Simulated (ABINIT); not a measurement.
**TmSi3: single point with PBE**

TmSi3:

```
CELL_PARAMETERS angstrom
4.10505 0.00000 0.00000
0.00000 4.10505 0.00000
0.00000 0.00000 4.10505
ATOMIC_POSITIONS crystal
Tm 0.50000 0.50000 0.50000
Si 0.00000 0.00000 0.50000
Si 0.00000 0.50000 0.00000
Si 0.50000 0.00000 0.00000
```

The cell comes from a database or a generator and needn't be the stable form of this composition.

```yaml
Program: ABINIT 10.8.3 (patched build)
Task: single point
Functional: PBE
Potentials_or_basis: JTH PAW PBE v2.0
Cutoff: 544 eV
k_mesh: 7 × 7 × 7
Occupations: fermi-dirac, width 0.05 eV
Spin: collinear spin, ferromagnetic start
Starting_moments: "[2.0, 0.0, 0.0, 0.0] μB"
```

```
Pressure                                              : -3.1 GPa
Band gap on the k mesh                                : none (metal or under the smearing width)
Net moment                                            : 0.00 μB per cell
Valence electrons inside the program's atomic spheres : Tm 21.04; Si 1.45
```

Levels at points of the mesh, in eV from the Fermi level:
Spin up:
```tsv
k point	band 14	band 15	band 16	band 17	band 18	band 19	band 20	band 21
(0.00, 0.00, 0.00)	-0.33	-0.18	-0.18	-0.18	1.22	2.25	2.25	2.25
```
Spin down:
```csv
k point,band 15,band 16,band 17,band 18,band 19,band 20
"(0.00, 0.00, 0.00)",-0.18,-0.18,-0.18,1.22,2.25,2.25
```

Run time: 8.3 min on 1 thread of Intel(R) Xeon(R) Platinum 8259CL CPU @ 2.50GHz (Skylake/Cascade Lake) (shared host), peak memory 0.21 GiB.

Caveat: the magnetic or orbital state may not be the lowest; spin-orbit coupling is left out, which moves the levels of the heavy elements; without U or exact exchange the f levels are misplaced, which can shift volumes. The state reached can hang on the start; a lower one may exist.
